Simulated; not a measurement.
**SnH₂+ (doublet): correlated methods under varied settings at angle H2–Sn1–H3 = 66.3°**

Aim: run SnH₂+ (doublet) at one geometry under a spread of methods and options, and see what each costs and gives.

Method: the settings change from run to run; program: unnamed code, Gaussian basis.

15 further runs of the same task are left out: 9 that didn't finish, 6 set aside as unsound or not needed.

## (1) What is computed

The geometry derives from a PBE0/def2-TZVP stationary point (not a proven minimum). One angle is set to the value named; bond lengths are kept. No spin-orbit coupling is included. Elements past krypton take def2 core potentials.

3 atoms, charge 1, spin multiplicity 2.

Atoms are counted from 1 here; the program's logs count them from 0.

Bond lengths: Sn1–H2 1.655 Å, Sn1–H3 1.655 Å. Angles: H2–Sn1–H3 66.3°.

Coordinates:

```xyz
3
H2Sn
Sn   -0.0231    0.0000    0.0000
H     1.3628    0.0000   -0.9052
H     1.3628    0.0000    0.9052
```

## (2) MRCISD+Q(3,2)/def2-SVP

in.yaml reads:

```yaml
crystal:
  periodic: [false, false, false]
  atoms:
    - {symbol: Sn, position_ang: [-0.023143, 0.000000, 0.000000]}
    - {symbol: H, position_ang: [1.362827, 0.000000, -0.905227]}
    - {symbol: H, position_ang: [1.362827, 0.000000, 0.905227]}
basis:
  gaussian: {orbitals: def2-SVP}
total_charge: 1
magnetization: {spin_polarized: false, initial_magnetization: 1}
correlation: {method: fic_mrcisd_q, electrons: outside_noble_gas, active_space: {window: {electrons: 3, orbitals: 2}, states: [{multiplicity: 2, weights: [0.5, 0.5]}]}}
scf: {lower_state_search: light}
```

Started as:

```bash
dft run in.yaml --threads 1 --pin off --events-out ev --progress --plain --max-ram 2393MiB
```

Output, cut to the lines that bear on the results:

```text
Functional definition: HF
  name "HF"
  cite "Fock, Z. Phys. 61, 126 (1930) doi:10.1007/BF01340294"
  parent pbe
[...]
782 factors; integrals over basis functions are off by at most 1.5e-7 eV
[...]
mean field -5826.51533064 eV, -214.1204890471 hartree, gradient 6.8e-7 eV, S^2 0.750000; 6 other end points of the search recorded, 0 dependent functions left out
reference -5826.51533064 eV, -214.1204890471 hartree; 12, 11 occupied and 24, 25 virtual orbitals, 782 factors
state -5826.28886000 eV, -214.1121664045 hartree
state -5825.75484070 eV, -214.0925415574 hartree
contracted CI cycle   1: correlation 0.00000000 eV, 0.0000000000 hartree, residual 1.05e1 eV
contracted CI cycle   2: correlation -2.24882786 eV, -0.0826428997 hartree, residual 2.08e0 eV
contracted CI cycle   3: correlation -2.35610022 eV, -0.0865850862 hartree, residual 5.73e-1 eV
contracted CI cycle   4: correlation -2.36590873 eV, -0.0869455422 hartree, residual 1.97e-1 eV
contracted CI cycle   5: correlation -2.36689228 eV, -0.0869816869 hartree, residual 5.62e-2 eV
contracted CI cycle   6: correlation -2.36697976 eV, -0.0869849019 hartree, residual 1.61e-2 eV
contracted CI cycle   7: correlation -2.36698702 eV, -0.0869851685 hartree, residual 5.59e-3 eV
contracted CI cycle   8: correlation -2.36698776 eV, -0.0869851959 hartree, residual 1.52e-3 eV
contracted CI cycle   9: correlation -2.36698782 eV, -0.0869851980 hartree, residual 4.51e-4 eV
state -5826.28886000 eV, -214.1121664045 hartree; corrected -5828.83855199 eV, -214.2058658569 hartree
contracted CI cycle   1: correlation 0.00000000 eV, 0.0000000000 hartree, residual 9.92e0 eV
contracted CI cycle   2: correlation -2.34354194 eV, -0.0861235778 hartree, residual 2.04e0 eV
contracted CI cycle   3: correlation -2.45972044 eV, -0.0903930590 hartree, residual 6.40e-1 eV
contracted CI cycle   4: correlation -2.47381140 eV, -0.0909108923 hartree, residual 2.36e-1 eV
contracted CI cycle   5: correlation -2.47548039 eV, -0.0909722265 hartree, residual 9.13e-2 eV
contracted CI cycle   6: correlation -2.47574157 eV, -0.0909818246 hartree, residual 3.52e-2 eV
contracted CI cycle   7: correlation -2.47577698 eV, -0.0909831257 hartree, residual 1.07e-2 eV
contracted CI cycle   8: correlation -2.47577958 eV, -0.0909832216 hartree, residual 3.08e-3 eV
contracted CI cycle   9: correlation -2.47577980 eV, -0.0909832294 hartree, residual 8.74e-4 eV
state -5825.75484070 eV, -214.0925415574 hartree; corrected -5828.45893375 eV, -214.1919151441 hartree
Total energy: -5828.64874287 eV, -214.1988905005 hartree
```

It took 2.3 s on 1 thread of AMD EPYC, shared host.

From the report: 1 determinant; active occupations (of the averaged states) 1.50, 1.50.

## (3) MRCISD+Q(1,4)/def2-SVP

in.yaml reads:

```yaml
crystal:
  periodic: [false, false, false]
  atoms:
    - {symbol: Sn, position_ang: [-0.023143, 0.000000, 0.000000]}
    - {symbol: H, position_ang: [1.362827, 0.000000, -0.905227]}
    - {symbol: H, position_ang: [1.362827, 0.000000, 0.905227]}
basis:
  gaussian: {orbitals: def2-SVP}
total_charge: 1
magnetization: {spin_polarized: false, initial_magnetization: 1}
correlation: {method: fic_mrcisd_q, electrons: outside_noble_gas, active_space: {window: {electrons: 1, orbitals: 4}}}
```

Launched as before.

Output, cut to the lines that bear on the results:

```text
Functional definition: HF
  name "HF"
  cite "Fock, Z. Phys. 61, 126 (1930) doi:10.1007/BF01340294"
  parent pbe
[...]
444 factors; integrals over basis functions are off by at most 1.5e-3 eV
[...]
mean field -5826.51527439 eV, -214.1204869799 hartree, gradient 6.7e-7 eV, S^2 0.750000; 6 other end points of the search recorded, 0 dependent functions left out
reference -5826.51527439 eV, -214.1204869799 hartree; 12, 11 occupied and 24, 25 virtual orbitals, 444 factors
state -5826.51527439 eV, -214.1204869799 hartree
contracted CI cycle   1: correlation 0.00000000 eV, 0.0000000000 hartree, residual 1.01e1 eV
contracted CI cycle   2: correlation -2.03325426 eV, -0.0747207159 hartree, residual 1.87e0 eV
contracted CI cycle   3: correlation -2.13330850 eV, -0.0783976413 hartree, residual 6.22e-1 eV
contracted CI cycle   4: correlation -2.14357079 eV, -0.0787747736 hartree, residual 1.92e-1 eV
contracted CI cycle   5: correlation -2.14443872 eV, -0.0788066694 hartree, residual 5.50e-2 eV
contracted CI cycle   6: correlation -2.14452337 eV, -0.0788097803 hartree, residual 1.92e-2 eV
contracted CI cycle   7: correlation -2.14453340 eV, -0.0788101489 hartree, residual 7.35e-3 eV
contracted CI cycle   8: correlation -2.14453454 eV, -0.0788101909 hartree, residual 2.16e-3 eV
contracted CI cycle   9: correlation -2.14453464 eV, -0.0788101943 hartree, residual 5.07e-4 eV
state -5826.51527439 eV, -214.1204869799 hartree; corrected -5828.80206289 eV, -214.2045249073 hartree
WARN: 3 active orbitals are nearly empty or full. The corrections depend on them more than the energy does, and are more stable in an active space without them
Total energy: -5828.80206289 eV, -214.2045249073 hartree
```

Wall time 3 s (1 thread of AMD EPYC, shared host).

From the report: 2 determinants; active occupations 1.00, 0.00, 0.00, 0.00. The report marks this result as in doubt.

## (4) CISD/def2-SVP

Changes to in.yaml since step 3:

```diff
@@ -10,2 +10,2 @@
 magnetization: {spin_polarized: false, initial_magnetization: 1}
-correlation: {method: fic_mrcisd_q, electrons: outside_noble_gas, active_space: {window: {electrons: 1, orbitals: 4}}}
+correlation: {active_space: {ras: {orbitals: [7, 1, 24], electrons: 15, max_holes: 2, max_particles: 2}, fixed_orbitals: true}}
```

The command is unchanged.

Output:

```text
Functional definition: HF
  name "HF"
  cite "Fock, Z. Phys. 61, 126 (1930) doi:10.1007/BF01340294"
  parent pbe
  exchange = exact_x
  correlation = 0
444 factors; integrals over basis functions are off by at most 1.5e-3 eV
mean field evaluation 1: about -5825.7479 eV, gradient 1.0e1 eV
mean field evaluation 2: about -5825.7551 eV, gradient 1.0e1 eV
mean field evaluation 4: about -5826.5012 eV, gradient 9.8e-1 eV
mean field evaluation 8: about -5826.5153 eV, gradient 3.4e-3 eV
mean field evaluation 16: about -5825.9604 eV, gradient 1.4e-1 eV
mean field evaluation 32: about -5825.7548 eV, gradient 6.3e0 eV
mean field -5826.51527439 eV, -214.1204869799 hartree, gradient 6.7e-7 eV, S^2 0.750000; 6 other end points of the search recorded, 0 dependent functions left out
reference -5826.51527439 eV, -214.1204869799 hartree; 12, 11 occupied and 24, 25 virtual orbitals, 444 factors
state -5829.30953106 eV, -214.2231740186 hartree
Total energy: -5829.30953106 eV, -214.2231740186 hartree
```

Wall time 4.1 s (1 thread of AMD EPYC, shared host).

From the report: 18,914 determinants.

## (5) CCSD(T) on UHF/def2-SVP

in.yaml reads:

```yaml
crystal:
  periodic: [false, false, false]
  atoms:
    - {symbol: Sn, position_ang: [-0.023143, 0.000000, 0.000000]}
    - {symbol: H, position_ang: [1.362827, 0.000000, -0.905227]}
    - {symbol: H, position_ang: [1.362827, 0.000000, 0.905227]}
basis:
  gaussian: {orbitals: def2-SVP}
total_charge: 1
magnetization: {spin_polarized: true, initial_magnetization: 1}
correlation: {method: ccsd_t, electrons: all}
output: {forces: true}
```

The command is unchanged.

Output, cut to the lines that bear on the results:

```text
Functional definition: HF
  name "HF"
  cite "Fock, Z. Phys. 61, 126 (1930) doi:10.1007/BF01340294"
  parent pbe
[...]
444 factors; integrals over basis functions are off by at most 1.5e-3 eV
[...]
mean field -5826.59605269 eV, -214.1234555278 hartree, gradient 1.1e-6 eV, S^2 0.767635; 10 other end points of the search recorded, 0 dependent functions left out
determinant -5826.59605269 eV, -214.1234555278 hartree, with singles and doubles -5829.87114652 eV, -214.2438130062 hartree
determinant -5826.16057569 eV, -214.1074520430 hartree, with singles and doubles -5829.49968134 eV, -214.2301619123 hartree
determinant -5824.21453021 eV, -214.0359361910 hartree, with singles and doubles -5827.15065480 eV, -214.1438367792 hartree
determinant -5824.19274747 eV, -214.0351356900 hartree, with singles and doubles -5827.14271141 eV, -214.1435448650 hartree
[...]
determinant -5826.59605269 eV, -214.1234555278 hartree, with singles and doubles -5829.87141917 eV, -214.2438230258 hartree
determinant -5826.16057569 eV, -214.1074520430 hartree, with singles and doubles -5829.49966131 eV, -214.2301611763 hartree
reference -5826.59605269 eV, -214.1234555278 hartree; 12, 11 occupied and 24, 25 virtual orbitals, 444 factors
second order -2.69379280 eV of doubles, -0.00000000 eV of singles
cycle   1  -3.27536685 eV  change   -3.7e-7 eV  update   7.7e-7
[...]
cycle   4  -3.27536711 eV  change   -4.9e-9 eV  update   2.6e-9
perturbative correction -0.08141387 eV, -0.0029919045 hartree
[...]
Total energy: -5829.95283367 eV, -214.2468149535 hartree
Atom 0 at    -0.023143     0.000000     0.000000 Å, force    -0.236536    -0.000000    -0.000000 eV/Å
Atom 1 at     1.362827     0.000000    -0.905227 Å, force     0.118268     0.000000    -2.827223 eV/Å
Atom 2 at     1.362827     0.000000     0.905227 Å, force     0.118268     0.000000     2.827223 eV/Å
Dipole moment:    -0.170785     0.000000     0.000000 e Å
```

Wall time 22 s (1 thread of AMD EPYC, shared host).

From the report: ⟨S²⟩ of the determinant 0.768 (pure doublet: 0.75); correlation -3.3568 eV; T1 0.010; largest double amplitude 0.08.

## (6) The runs in one table

Where basis and cores are those of an earlier FCI/def2-SVP run (-5828.7837 eV), and the state is the same kind, the miss against it is given. † marks a result that the program doubts.

```csv
level,correlated,functions,energy (eV),from FCI (meV),time
"MRCISD+Q(3,2)/def2-SVP (mean of several states)",outside noble gas,36,-5828.6487,,2.3 s
"MRCISD+Q(1,4)/def2-SVP †",outside noble gas,36,-5828.8021,-18.4,3 s
CISD/def2-SVP,valence,36,-5829.3095,,4.1 s
CCSD(T) on UHF/def2-SVP,all,36,-5829.9528,,22 s
```

## (7) Summary of results

```
quantity                                                   value
    runs                                                       4
quickest  MRCISD+Q(3,2)/def2-SVP (mean of several states), 2.3 s
 slowest                           CCSD(T) on UHF/def2-SVP, 22 s
```

What this shows: Total energies in different bases, with other cores or another treatment of relativity can't be set against each other. CCSD(T) on UHF/def2-SVP took 9 times as long as MRCISD+Q(3,2)/def2-SVP (mean of several states); the jobs differ in more than the method.
